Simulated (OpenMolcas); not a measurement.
# Ir⁴⁺ among point charges: CASSCF and CASPT2 levels and susceptibility, part 2 of 2

How does a field of 2 point charges split the states of Ir⁴⁺, and what χT follows?

OpenMolcas 26.06; ANO-RCC-VDZP, DKH2, active space 5 electrons in 5 orbitals (5d), orbitals: per spin and parity. Surroundings: 2 point charges of -1 e arranged as a linear pair (D∞h), 1.95 Å from the ion. The steps go on from the part before.

## Step 7: CASPT2: IPEA 0.25, imaginary shift 0.1 (closed shells correlated: 5s 5p)

Contents of a.inp:

```
>>> COPY JOB001 $Project.JobIph
&CASPT2
Multistate=1 1
Frozen=14 16
IPEA=0.25
Imaginary=0.1
MaxIter=60
WThr=0.0 0.3 0.05
PrWF=0.5
NoMix
>>> COPY JOB002 $Project.JobIph
&CASPT2
Multistate=24 1 2 3 4 5 6 7 8 9 10 11 12 13 14 15 16 17 18 19 20 21 22
23 24
NoMult
Frozen=14 16
IPEA=0.25
Imaginary=0.1
MaxIter=60
WThr=0.0 0.3 0.05
PrWF=0.5
NoMix
>>> COPY JOB003 $Project.JobIph
&CASPT2
Multistate=75 1 2 3 4 5 6 7 8 9 10 11 12 13 14 15 16 17 18 19 20 21 22
23 24 25 26 27 28 29 30 31 32 33 34 35 36 37 38 39 40 41 42 43 44 45 46
47 48 49 50 51 52 53 54 55 56 57 58 59 60 61 62 63 64 65 66 67 68 69 70
71 72 73 74 75
NoMult
Frozen=14 16
IPEA=0.25
Imaginary=0.1
MaxIter=60
WThr=0.0 0.3 0.05
PrWF=0.5
NoMix
```

The program printed:

```text
Orbital specifications:
      -----------------------

      Symmetry species                           1   2
                                                ag  au
      Frozen orbitals                           14  16
      Inactive orbitals                          1   3
      Active orbitals                            5   0
      Secondary orbitals                         7  13
      Deleted orbitals                           0   0
      Number of basis functions                 27  32
Type of calculation                        SS-CASPT2
      Fock operator                              state-specific
      IPEA shift                                 0.25
      Real shift                                 0.00
      Imaginary shift                            0.10
      The input orbitals will be transformed to quasi-canonical
Reference energy:      -17809.4913429646
      E2 (Non-variational):      -0.1723857295
      Shift correction:          -0.0000791227
      E2 (Variational):          -0.1724648522
      Total energy:          -17809.6638078167
      Residual norm:              0.0000002626
      Reference weight:           0.96558
      Contributions to the CASPT2 correlation energy
      Active & Virtual Only:         -0.0380184356
      One Inactive Excited:          -0.0888784929
      Two Inactive Excited:          -0.0454888010
::    CASPT2 Root  1     Total energy: -17809.66380782
Orbital specifications:
      -----------------------

      Symmetry species                           1   2
                                                ag  au
      Frozen orbitals                           14  16
      Inactive orbitals                          1   3
      Active orbitals                            5   0
      Secondary orbitals                         7  13
      Deleted orbitals                           0   0
      Number of basis functions                 27  32
Type of calculation                        SS-CASPT2
      Fock operator                              state-specific
      IPEA shift                                 0.25
      Real shift                                 0.00
      Imaginary shift                            0.10
      The input orbitals will be transformed to quasi-canonical
Reference energy:      -17809.3857049147
      E2 (Non-variational):      -0.1809761980
      Shift correction:          -0.0000919918
      E2 (Variational):          -0.1810681898
      Total energy:          -17809.5667731045
      Residual norm:              0.0000008285
      Reference weight:           0.96322
      Contributions to the CASPT2 correlation energy
      Active & Virtual Only:         -0.0432037603
      One Inactive Excited:          -0.0907126167
      Two Inactive Excited:          -0.0470598210
Reference energy:      -17809.3857049147
      E2 (Non-variational):      -0.1809614739
      Shift correction:          -0.0000920181
      E2 (Variational):          -0.1810534920
      Total energy:          -17809.5667584067
      Residual norm:              0.0000008285
      Reference weight:           0.96322
      Contributions to the CASPT2 correlation energy
      Active & Virtual Only:         -0.0432048472
      One Inactive Excited:          -0.0906968097
      Two Inactive Excited:          -0.0470598169
::    CASPT2 Root  1     Total energy: -17809.56677310
::    CASPT2 Root  2     Total energy: -17809.56675841
::    CASPT2 Root  3     Total energy: -17809.55673050
::    CASPT2 Root  4     Total energy: -17809.55673050
::    CASPT2 Root  5     Total energy: -17809.55340879
::    CASPT2 Root  6     Total energy: -17809.55340878
::    CASPT2 Root  7     Total energy: -17809.54683398
::    CASPT2 Root  8     Total energy: -17809.55283120
::    CASPT2 Root  9     Total energy: -17809.55283120
::    CASPT2 Root 10     Total energy: -17809.54383371
::    CASPT2 Root 11     Total energy: -17809.54383353
::    CASPT2 Root 12     Total energy: -17809.53546542
::    CASPT2 Root 13     Total energy: -17809.53546594
::    CASPT2 Root 14     Total energy: -17809.52975750
::    CASPT2 Root 15     Total energy: -17809.51640460
::    CASPT2 Root 16     Total energy: -17809.50055388
::    CASPT2 Root 17     Total energy: -17809.50055387
::    CASPT2 Root 18     Total energy: -17809.47087132
::    CASPT2 Root 19     Total energy: -17809.45911438
::    CASPT2 Root 20     Total energy: -17809.45911438
::    CASPT2 Root 21     Total energy: -17809.45744617
::    CASPT2 Root 22     Total energy: -17809.45744617
::    CASPT2 Root 23     Total energy: -17809.43927859
::    CASPT2 Root 24     Total energy: -17809.43928063
Orbital specifications:
      -----------------------

      Symmetry species                           1   2
                                                ag  au
      Frozen orbitals                           14  16
      Inactive orbitals                          1   3
      Active orbitals                            5   0
      Secondary orbitals                         7  13
      Deleted orbitals                           0   0
      Number of basis functions                 27  32
Type of calculation                        SS-CASPT2
      Fock operator                              state-specific
      IPEA shift                                 0.25
      Real shift                                 0.00
      Imaginary shift                            0.10
      The input orbitals will be transformed to quasi-canonical
Reference energy:      -17809.3214986857
      E2 (Non-variational):      -0.1826915022
      Shift correction:          -0.0000943357
      E2 (Variational):          -0.1827858379
      Total energy:          -17809.5042845236
      Residual norm:              0.0000005616
      Reference weight:           0.96273
      Contributions to the CASPT2 correlation energy
      Active & Virtual Only:         -0.0423326986
      One Inactive Excited:          -0.0958971112
      Two Inactive Excited:          -0.0444616924
Reference energy:      -17809.3214986857
      E2 (Non-variational):      -0.1826943268
      Shift correction:          -0.0000943671
      E2 (Variational):          -0.1827886940
      Total energy:          -17809.5042873796
      Residual norm:              0.0000005615
      Reference weight:           0.96273
      Contributions to the CASPT2 correlation energy
      Active & Virtual Only:         -0.0423347543
      One Inactive Excited:          -0.0958978288
      Two Inactive Excited:          -0.0444617438
::    CASPT2 Root  1     Total energy: -17809.50428452
::    CASPT2 Root  2     Total energy: -17809.50428738
::    CASPT2 Root  3     Total energy: -17809.50275605
::    CASPT2 Root  4     Total energy: -17809.50275606
::    CASPT2 Root  5     Total energy: -17809.50188040
::    CASPT2 Root  6     Total energy: -17809.49967104
::    CASPT2 Root  7     Total energy: -17809.49964978
::    CASPT2 Root  8     Total energy: -17809.49813739
::    CASPT2 Root  9     Total energy: -17809.49813737
::    CASPT2 Root 10     Total energy: -17809.49806513
::    CASPT2 Root 11     Total energy: -17809.49806663
::    CASPT2 Root 12     Total energy: -17809.49071768
::    CASPT2 Root 13     Total energy: -17809.49071768
::    CASPT2 Root 14     Total energy: -17809.49689185
::    CASPT2 Root 15     Total energy: -17809.49689091
::    CASPT2 Root 16     Total energy: -17809.49534355
::    CASPT2 Root 17     Total energy: -17809.49147586
::    CASPT2 Root 18     Total energy: -17809.49147585
::    CASPT2 Root 19     Total energy: -17809.48946240
::    CASPT2 Root 20     Total energy: -17809.48946240
::    CASPT2 Root 21     Total energy: -17809.48290907
::    CASPT2 Root 22     Total energy: -17809.48291255
::    CASPT2 Root 23     Total energy: -17809.48868003
::    CASPT2 Root 24     Total energy: -17809.48287208
::    CASPT2 Root 25     Total energy: -17809.48287048
::    CASPT2 Root 26     Total energy: -17809.48365370
::    CASPT2 Root 27     Total energy: -17809.48365943
::    CASPT2 Root 28     Total energy: -17809.47121029
::    CASPT2 Root 29     Total energy: -17809.47120970
::    CASPT2 Root 30     Total energy: -17809.46977830
```

Time for this run: 10 s (1 thread of Arm Neoverse V1, shared host).

SS-CASPT2: lowest energy less the reference's lowest, -0.1725 hartree; reference weights 0.954 to 0.966.

States without spin-orbit coupling:

```csv
state,degeneracy,E (cm-1),free-ion L (%)
6Sigma,1,0,S (100)
4Delta,2,21298,G (62)
4Phi,2,23501,G (90)
4Pi,2,24230,G (90)
4Pi,2,24357,P (54)
4Sigma,1,25673,G (99)
4Gamma,2,26331,G (100)
4Delta,2,28168,D (65)
4Sigma,1,29421,P (100)
4Sigma,1,32351,D (99)
2Gamma,2,35011,I (60)
2Pi,2,35347,I (84)
2Sigma,1,35539,I (89)
4Pi,2,35830,D (47)
2Delta,2,36026,I (91)
2H,2,36360,I (84)
2Phi,2,36376,I (88)
2Delta,2,36634,D (35)
2Sigma,1,36974,F (79)
2Pi,2,37822,D (51)
2I,2,37989,I (100)
2Pi,2,38264,F (72)
2Sigma,1,38436,D (88)
2Phi,2,39539,F (87)
```

With spin-orbit coupling:

```csv
E (cm-1),Degeneracy,2S+1,g
0,2,6,0.00 0.00 9.51
530,2,6,0.00 0.00 5.77
780,2,6,1.94 5.81 5.81
14430,2,4,0.00 0.00 6.21
18700,2,4,0.00 0.00 3.39
18880,2,4,0.00 0.00 9.44
20110,2,4,0.00 0.00 3.07
21700,2,4,1.01 2.59 2.59
22860,2,4,0.00 0.00 11.44
23040,2,4,0.00 0.00 6.52
23710,2,4,0.25 0.92 0.92
23850,2,4,0.00 0.00 8.38
24090,2,4,0.00 0.00 5.47
24980,2,4,0.47 2.86 2.86
25090,2,4,0.00 0.00 4.07
25170,2,4,1.77 2.79 2.79
25810,2,4,0.00 0.00 2.06
25920,2,4,0.00 0.00 6.51
26840,2,4,0.00 0.00 13.33
27500,2,4,0.00 0.00 3.45
27600,2,4,0.00 0.00 3.64
27790,2,4,1.42 1.83 1.83
28150,2,4,0.00 0.00 4.43
28480,2,4,1.24 5.09 5.09
```

Powder χT (cm³ K/mol): 2.83 at 2 K, 2.84 at 5 K, 2.86 at 10 K, 2.89 at 20 K, 2.98 at 50 K, 3.12 at 100 K, 3.27 at 150 K, 3.39 at 200 K, 3.50 at 250 K, 3.59 at 300 K.

## Step 8: The methods side by side

A. CASSCF
B. SS-CASPT2, IPEA 0.25, imaginary shift 0.1 (closed shells correlated: 5s 5p)

```csv
method,ground state,first gap with spin-orbit (cm-1),χT at 300 K
A,6Sigma,400.7,3.81
B,6Sigma,532.5,3.59
```

## Step 9: Results

This closing draws on all 2 parts.

| quantity | value |
| --- | --- |
| method | SS-CASPT2, IPEA 0.25, imaginary shift 0.1 (closed shells correlated: 5s 5p) |
| spin-free ground state | 6Sigma, 1-fold in its orbital part |
| lowest level | 2-fold, g = 0.00, 0.00, 9.51 |
| next level | 532.5 cm⁻¹ |
| χT at 300 K | 3.59 cm³ K/mol |
| effective moment at 300 K | 5.36 μB |

Cost by method:

```csv
method,time of its own steps,time with the reference
A. CASSCF,34 s,34 s
"B. SS-CASPT2, IPEA 0.25, imaginary shift 0.1, +5s 5p",10 s,44 s
```

Times are of one thread on a shared host.

**Reading.** The spin-free ground state (6Sigma) comes to 100 % from free-ion S terms and keeps the highest spin of the shell. χT at 300 K is 3.59, against 4.39 cm³ K/mol for the spin alone, so spin-orbit coupling lowers it. An active space of the d shell alone favours high spin; real ions in strong fields can be low spin. CASPT2 does not keep the components of a term degenerate, and the means are used. The field of point charges can differ much from that of real complexes. With metal d orbitals alone active, the gaps between spin states are rough; where two lie within a few thousand cm-1, their order is open. This is an electrostatic model: the charges have no orbitals.
